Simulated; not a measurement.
# HfO2: a test of stability by relaxation, part 3 of 3

This session takes HfO2 and sets out to break the symmetry and see whether a relaxation comes back.

DFT PBE, scalar-relativistic, plane waves, PAW.

## Step 7: Single point of the disturbed structure

input.yaml

```yaml
crystal:
  lattice:
    - [5.293802896, 0.0, 0.0]
    - [0.0, 5.0692310269, 0.0]
    - [0.0, 0.0, 5.1009634354]
  atoms:
    - { symbol: Hf, position: [0.0303400493, 0.2514943945, 0.2376035951] }
    - { symbol: Hf, position: [0.4776273771, 0.2741880999, 0.7302670813] }
    - { symbol: Hf, position: [0.5549847518, 0.7569063644, 0.2573776241] }
    - { symbol: Hf, position: [1.0038073337, 0.7677728732, 0.7295325918] }
    - { symbol: O, position: [0.326149246, 0.0637763068, 0.3837743065] }
    - { symbol: O, position: [0.1374703198, 0.0593293836, 0.8530141257] }
    - { symbol: O, position: [0.722430135, 0.4742441907, 0.4867671426] }
    - { symbol: O, position: [0.7485975266, 0.4739349632, 0.9975033276] }
    - { symbol: O, position: [0.2859270746, 0.5243171459, 1.0291713785] }
    - { symbol: O, position: [0.2162482584, 0.5208138748, 0.514714811] }
    - { symbol: O, position: [0.8792946043, 0.9167710124, 0.3895552887] }
    - { symbol: O, position: [0.6171233234, 0.9164513907, 0.8427187268] }
basis:
  ecutwfc: 420
kpoints:
  mp_grid: { grid: [4, 4, 4] }
hamiltonian:
  xc: pbe
scf:
  occupations: { method: gaussian, width: 0.05 }
output:
  forces: true
  stress: true
  eigenvalues: true
```

Launch:

```
dft run input.yaml --threads 2 --pin off --max-ram 5120MiB --backend cpu --events-out ev --progress --plain --runs-dir out
```

The program printed, cut to the lines that bear on the results:

```text
Warning: RAYON_NUM_THREADS=2 ignored (pool sized by the plan → 2); use --threads N
[...]
Pseudopotentials: kind: paw
Pseudopotential: Hf, paw, valence charge 26, recommended cutoff 420 eV (normal), Hf.paw
Pseudopotential: O, paw, valence charge 6, recommended cutoff 420 eV (normal), O.paw
Functional definition: PBE
[...]
Crystal: 12 atoms, lattice volume = 136.887 Å³
[...]
  atom   5  O      2.57007521    -1.14950234    -0.08758944
  atom   6  O      1.92891308     5.80370730     3.61931948
  atom   7  O      0.15072875    -1.38397874     0.01665869
  atom   8  O      1.99108766    -0.79796317    -0.31674232
[...]
--- Stress (GPa, compression-positive) ---
        8.632909       4.205816       2.326842
        4.205816      12.983633       0.961396
        2.326842       0.961396       4.657741
  P = ⅓ Tr σ = 8.7581 GPa (87.581 kbar)
--- Band table (eV; the first three rows and the last of 36) ---
[...]
```

Wall time 11 s (2 threads of Intel Xeon Platinum 8488C (Sapphire Rapids), shared host); peak memory 0.67 GiB.

## Step 8: Relaxation of the disturbed structure

Edit input.yaml of step 7 so:

```diff
@@ -30 +30,6 @@
   eigenvalues: true
+relax:
+  adjacent_minimum: "off"
+  f_tol: 0.01
+  max_steps: 80
+  cell: { stress_tol: 0.1 }
```

Launch:

```
dft run input.yaml --threads 2 --pin off --max-ram 5120MiB --backend cpu --events-out ev --progress --plain --runs-dir out
```

The program printed:

```text
Warning: RAYON_NUM_THREADS=2 ignored (pool sized by the plan → 2); use --threads N
[... 9 set-up lines as earlier in the session ...]
Crystal: 12 atoms, lattice volume = 136.887 Å³
Basis set: ecut = 420 eV, 2657 PW (Γ), exchange–correlation on 72×72×72 points (8 copies of the dense FFT grid, shifted against one another)
Bands: 92, of which v1, the nominal top of the filled ones, is band 76 counted from 1 (75 counted from 0)
[... 1 set-up line as earlier in the session ...]
Space group: P1 (ITA 1), of the structure as read, at distance tolerance 5.2e-5 Å
k-points: 36 of 64 (time reversal used)
[... 8 set-up lines as earlier in the session ...]
SCF iter   1: F=—  HF=-67443.775553 eV  |F-HF|=—  |Δ(HF+E_count)|=         —  Δρ=3.94e-3  dr2=1.99e-2  ethr=1.77e-3  ⟨swp⟩=5.1  Hψ=10328  notcnv=0  defer=107
preconditioner: auto → Resta (q_TF=auto, 2.776 Å⁻¹)  ε∞=5.5  [insulator: Δε(μ)=3.988 eV  Ē_g=17.992 eV  σ=0.050 eV  W_gap=1.00  n_scr=56 (ndim 8)  ℏωp=38.1 eV  f_vac=0.042  D(μ)=0.00/eV (n_scr^D=0)  ε∞_Penn≈5.5]
SCF iter   2: F=—  HF=-67443.774534 eV  |F-HF|=—  |Δ(HF+E_count)|=   1.02e-3  Δρ=1.96e-3  dr2=4.07e-3  ethr=1.31e-5  ⟨swp⟩=2.0  Hψ=5787  notcnv=0  defer=111
SCF iter   3: F=—  HF=-67443.774856 eV  |F-HF|=—  |Δ(HF+E_count)|=   3.23e-4  Δρ=7.42e-4  dr2=7.56e-4  ethr=2.68e-6  ⟨swp⟩=2.5  Hψ=4942  notcnv=0  defer=111
SCF iter   4: F=—  HF=-67443.774930 eV  |F-HF|=—  |Δ(HF+E_count)|=   7.35e-5  Δρ=2.42e-4  dr2=6.95e-5  ethr=4.97e-7  ⟨swp⟩=2.0  Hψ=5710  notcnv=0  defer=111
SCF iter   5: F=—  HF=-67443.774820 eV  |F-HF|=—  |Δ(HF+E_count)|=   1.10e-4  Δρ=1.04e-4  dr2=1.28e-5  ethr=4.57e-8  ⟨swp⟩=2.0  Hψ=5566  notcnv=0  defer=111
SCF iter   6: F=—  HF=-67443.774813 eV  |F-HF|=—  |Δ(HF+E_count)|=   7.01e-6  Δρ=3.22e-5  dr2=1.43e-6  ethr=8.43e-9  ⟨swp⟩=2.0  Hψ=5719  notcnv=0  defer=117
SCF iter   7: F=—  HF=-67443.774814 eV  |F-HF|=—  |Δ(HF+E_count)|=   6.02e-7  Δρ=1.98e-5  dr2=4.81e-7  ethr=9.40e-10  ⟨swp⟩=2.0  Hψ=5710  notcnv=0  defer=117
SCF iter   8: F=—  HF=-67443.774814 eV  |F-HF|=—  |Δ(HF+E_count)|=   1.97e-7  Δρ=1.04e-5  dr2=1.27e-7  ethr=3.16e-10  ⟨swp⟩=2.0  Hψ=5710  notcnv=0  defer=117
SCF iter   9: F=-67443.774814 eV  HF=-67443.774814 eV  |F-HF|=9.17e-10  |Δ(HF+E_count)|=   8.51e-9  Δρ=2.23e-6  dr2=6.56e-9  ethr=6.58e-11  ⟨swp⟩=10.4  Hψ=14259  notcnv=0
SCF 1 converged in 9 iterations: F = -67443.774814 eV  dr2 = 6.56e-9
relax step   1: F+E_penalty+E_count = -67443.77481398 eV  Δ(F+E_penalty+E_count) = +0.000e0 eV  max|allowed force component| = 7.450e0 eV/Å  Δτ_max = 0.0000 Å  P = +8.758 GPa  Ω = 136.887 Å³  (9 SCF iters, dr2 threshold 1.00e-7 eV, accepted)
[... from here on, the SCF cycles and remarks between the steps are left out ...]
relax step   2: F+E_penalty+E_count = -67445.87867435 eV  Δ(F+E_penalty+E_count) = -2.104e0 eV  max|allowed force component| = 1.796e0 eV/Å  Δτ_max = 0.1949 Å  P = +0.228 GPa  Ω = 138.400 Å³  energy of the carried Pulay correction = -7.556e-3 eV  (9 SCF iters, dr2 threshold 1.20e-6 eV, accepted)
relax step   3: F+E_penalty+E_count = -67446.36754487 eV  Δ(F+E_penalty+E_count) = -4.889e-1 eV  max|allowed force component| = 1.196e-1 eV/Å  Δτ_max = 0.1700 Å  P = -0.573 GPa  Ω = 137.727 Å³  energy of the carried Pulay correction = -4.206e-3 eV  (9 SCF iters, dr2 threshold 1.20e-6 eV, accepted)
relax step   4: F+E_penalty+E_count = -67446.39589954 eV  Δ(F+E_penalty+E_count) = -2.835e-2 eV  max|allowed force component| = 6.159e-2 eV/Å  Δτ_max = 0.0860 Å  P = +0.756 GPa  Ω = 136.440 Å³  energy of the carried Pulay correction = +2.251e-3 eV  (7 SCF iters, dr2 threshold 1.20e-6 eV, accepted)
relax step   5: F+E_penalty+E_count = -67446.39831998 eV  Δ(F+E_penalty+E_count) = -2.420e-3 eV  max|allowed force component| = 1.295e-2 eV/Å  Δτ_max = 0.0098 Å  P = -0.005 GPa  Ω = 136.912 Å³  energy of the carried Pulay correction = -1.248e-4 eV  (6 SCF iters, dr2 threshold 1.20e-6 eV, accepted)
relax step   6: F+E_penalty+E_count = -67446.39839022 eV  Δ(F+E_penalty+E_count) = -7.024e-5 eV  max|allowed force component| = 1.875e-3 eV/Å  Δτ_max = 0.0016 Å  P = -0.003 GPa  Ω = 136.906 Å³  energy of the carried Pulay correction = -9.726e-5 eV  (6 SCF iters, dr2 threshold 1.05e-8 eV, accepted)
relax step   7: F+E_penalty+E_count = -67446.39849577 eV  Δ(F+E_penalty+E_count) = -1.055e-4 eV  max|allowed force component| = 1.867e-3 eV/Å  Δτ_max = 0.0000 Å  P = -0.010 GPa  Ω = 136.906 Å³  stress off target by 1.62e-2 GPa  SCF on the basis re-selected at this cell (its energy is not comparable with the rows above)  (4 SCF iters)
basis re-selected at this cell: Δ(F+E_penalty+E_count) = -1.055e-4 eV, ΔP = -0.007 GPa vs the last step (what re-selecting the basis moved, of the pressure what is left beyond the Pulay correction that the steps carried, after the strain that the cell walked since its last selection, with what the two solves' SCF thresholds leave and, on support functions, any second-order correction that the steps lacked; it is no measure of the basis error at this ecutwfc). This SCF's stress stands 1.62e-2 GPa from its target on what of the cell is left free (relax.cell.stress_tol is 1.00e-1 GPa) and its largest allowed force component is 1.87e-3 eV/Å (relax.f_tol is 1.00e-2 eV/Å): within both
SCF converged after 4 iterations
Free energy (F): -67446.398496 eV
Harris-Foulkes:  -67446.398496 eV  (|F-HF|=8.73e-11)
Internal energy: -67446.398496 eV  (E = F + TS)
E sigma→0 (E₀):  -67446.398496 eV
Fermi energy:    16.675814 eV
--- Per-component energies (eV) ---
  E_band       = 48.273821
  E_kinetic    = 3083.563938
  E_local      = -23828.924795  (includes V_loc(G=0)·N_el)
  E_nonlocal   = -4588.634582
  E_hartree    = 10891.577132
  E_xc         = -1790.007774
  E_vxc        = -1817.698808  (∫ρ·V_xc dr)
  E_paw        = -28972.310233  (= ΣΔE_a)
  E_vpaw       = 5416.794128  (= ΣTr[D̂ρ^β])
  E_aug_tail   = 0.019797  (compensation charges beyond the density's cutoff)
  E_ewald      = -22241.681979
  E_smearing   = -0.000000  (= −TS)
  E_closure    = 0.000000  (closes the sum)
  Σ components = -67446.398496   (vs F -67446.398496, Δ=0.00e0)
--- Forces (eV/Å), atoms counted from 1 ---
  atom   1  Hf    -0.00094353     0.00148310    -0.00013320
  atom   2  Hf     0.00014239     0.00161824     0.00050418
  atom   3  Hf     0.00090916    -0.00154121     0.00014446
  atom   4  Hf     0.00122924    -0.00121031     0.00106374
  atom   5  O      0.00068558    -0.00044513     0.00024910
  atom   6  O      0.00140054     0.00072348    -0.00004907
  atom   7  O     -0.00096596    -0.00007295    -0.00129436
  atom   8  O     -0.00074649    -0.00003943     0.00024254
  atom   9  O      0.00146291     0.00003416     0.00003667
  atom  10  O      0.00019493    -0.00092685    -0.00024757
  atom  11  O     -0.00150147    -0.00015599    -0.00168384
  atom  12  O     -0.00186717     0.00053569     0.00116892
  max |Σ_I F_I| component: 2.80e-6 eV/Å
--- Stress (GPa, compression-positive) ---
       -0.016169      -0.000249       0.000130
       -0.000249      -0.011556       0.001871
        0.000130       0.001871      -0.001027
  P = ⅓ Tr σ = -0.0096 GPa (-0.096 kbar)
--- Band table (eV; the first three rows and the last of 36) ---
  k-point 0: bands = ["-46.0451", "-46.0285", "-46.0281", "-46.0264", "-15.0594", "-15.0342", "-15.0311", "-14.8055", "-14.7700", "-14.7460", "-14.7335", "-14.7317", "-14.7245", "-14.6265", "-14.6217", "-14.6209", "-3.5990", "-2.2537", "-2.0757", "-2.0416", "-1.6297", "-1.5594", "-1.4677", "-1.4330", "4.0685", "4.0712", "4.0752", "4.0765", "4.0784", "4.0817", "4.0824", "4.0836", "4.0848", "4.0886", "4.0911", "4.0921", "4.0935", "4.0972", "4.0993", "4.1003", "4.1040", "4.1044", "4.1057", "4.1097", "4.1155", "4.1193", "4.1197", "4.1231", "4.1412", "4.1526", "4.1539", "4.2281", "9.0520", "9.1295", "9.2799", "9.9165", "10.0843", "10.1326", "11.3653", "11.4135", "11.4681", "11.4844", "11.9593", "12.2607", "12.3376", "12.6199", "12.6739", "12.8610", "13.0787", "13.2504", "13.3472", "13.5069", "13.7810", "14.2877", "14.3995", "14.4722", "19.3047", "19.5525", "19.7078", "20.0479", "20.1341", "20.2924", "20.3103", "20.3318", "20.6505", "21.0964", "21.5461", "21.5895", "21.8559", "21.9003", "22.6250", "22.7360"]
[... 3 lines left out ...]
--- Relaxed structure (6 steps of the walk, 6 accepted, 1 SCFs on fresh bases) ---
  F+E_penalty+E_count = -67446.39849577 eV   max|allowed force component| = 1.867e-3 eV/Å   (the final SCF, on the basis selected at the relaxed cell)
  cell:  # Å, volume = 136.9063 Å³
    - [5.294186408573658, -2.387014901596856e-5, -1.3556568112921946e-5]
    - [-2.28575378391788e-5, 5.069297591235682, -5.1441094842305204e-5]
    - [-1.3062737622093066e-5, -5.17631061743122e-5, 5.101248539761196]
  atoms:
    - { symbol: Hf, position: [0.03261769819061447, 0.2662880355716278, 0.23997383864468844] }
    - { symbol: Hf, position: [0.46738751580235943, 0.26627772172730046, 0.7399714121936903] }
    - { symbol: Hf, position: [0.5326010665100397, 0.7337077445095678, 0.23997199505549346] }
    - { symbol: Hf, position: [0.967372594409236, 0.733697438495366, 0.7399660528008343] }
    - { symbol: O, position: [0.3653964299791913, 0.06759844668613879, 0.38317456275581674] }
    - { symbol: O, position: [0.13459790601877958, 0.0675671081792615, 0.8831947655534562] }
    - { symbol: O, position: [0.7291720484613201, 0.4628228820061407, 0.4898535981757883] }
    - { symbol: O, position: [0.7708332854417191, 0.46280698349132865, 0.9898438625592422] }
    - { symbol: O, position: [0.2708203368292594, 0.5371799314907236, 0.9898252281436851] }
    - { symbol: O, position: [0.22917388604460043, 0.5372109097862627, 0.4898230009183866] }
    - { symbol: O, position: [0.8654033285614725, 0.9324318004407212, 0.3832237991309002] }
    - { symbol: O, position: [0.634623903751408, 0.9324109977155621, 0.8831778837680195] }
```

Wall time 96 s (2 threads of Intel Xeon Platinum 8488C (Sapphire Rapids), shared host); peak memory 0.71 GiB.

Step by step:

| step | energy from step 1 (eV/cell) | largest force component (eV/Å) | pressure (GPa) | volume (Å³) |
| --- | --- | --- | --- | --- |
| 1 | 0.0000 | 7.4504 | 8.76 | 136.89 |
| 2 | -2.1039 | 1.7959 | 0.23 | 138.40 |
| 3 | -2.5927 | 0.1196 | -0.57 | 137.73 |
| 4 | -2.6211 | 0.0616 | 0.76 | 136.44 |
| 5 | -2.6235 | 0.0129 | 0.00 | 136.91 |
| 6 | -2.6236 | 0.0019 | 0.00 | 136.91 |
| 7 | -2.6237 | 0.0019 | -0.01 | 136.91 |

Step 1 is the start. Step 7 repeats the geometry before it on a plane-wave basis chosen anew for that cell, so its energy need not be comparable with the rows above.

|  | before | after | change |
| --- | --- | --- | --- |
| a (Å) | 5.294 | 5.294 | 0.0 % |
| b (Å) | 5.069 | 5.069 | 0.0 % |
| c (Å) | 5.101 | 5.101 | 0.0 % |
| volume (Å³/atom) | 11.41 | 11.41 | 0.0 % |
| shortest distance (Å) | 1.756 | 2.045 | +16.5 % |
| space group (0.01 Å) | P1 | Pca2_1 | changed |

## Step 9: What came out

The summary covers parts 1 to 3. Changes of volume or cell count from the first structure of part 1.

| quantity | value |
| --- | --- |
| cost of the disturbance (test of stability by relaxation, step 3) | 105.0 meV/atom |
| end of the relaxation, from the reference (test of stability by relaxation, step 3) | +0.0 meV/atom |
| final space group (test of stability by relaxation, step 3) | Pca2_1 (tolerance 0.05 Å; reference Pca2_1) |
| volume change (test of stability by relaxation, step 3) | +0.00 % |
| cost of the disturbance (test of stability by relaxation, step 6) | 218.6 meV/atom |
| end of the relaxation, from the reference (test of stability by relaxation, step 6) | -0.0 meV/atom |
| final space group (test of stability by relaxation, step 6) | Pca2_1 (tolerance 0.05 Å; reference Pca2_1) |
| volume change (test of stability by relaxation, step 6) | +0.01 % |

Test of stability by relaxation, step 3: the relaxation returns to the undisturbed structure, within 1.5 meV/atom: a sign of a true local minimum against this disturbance. Test of stability by relaxation, step 6: it comes back to the reference (within 1.5 meV/atom), so the structure resists this disturbance. These runs have no spin-orbit coupling; with Hf it would split and shift bands.
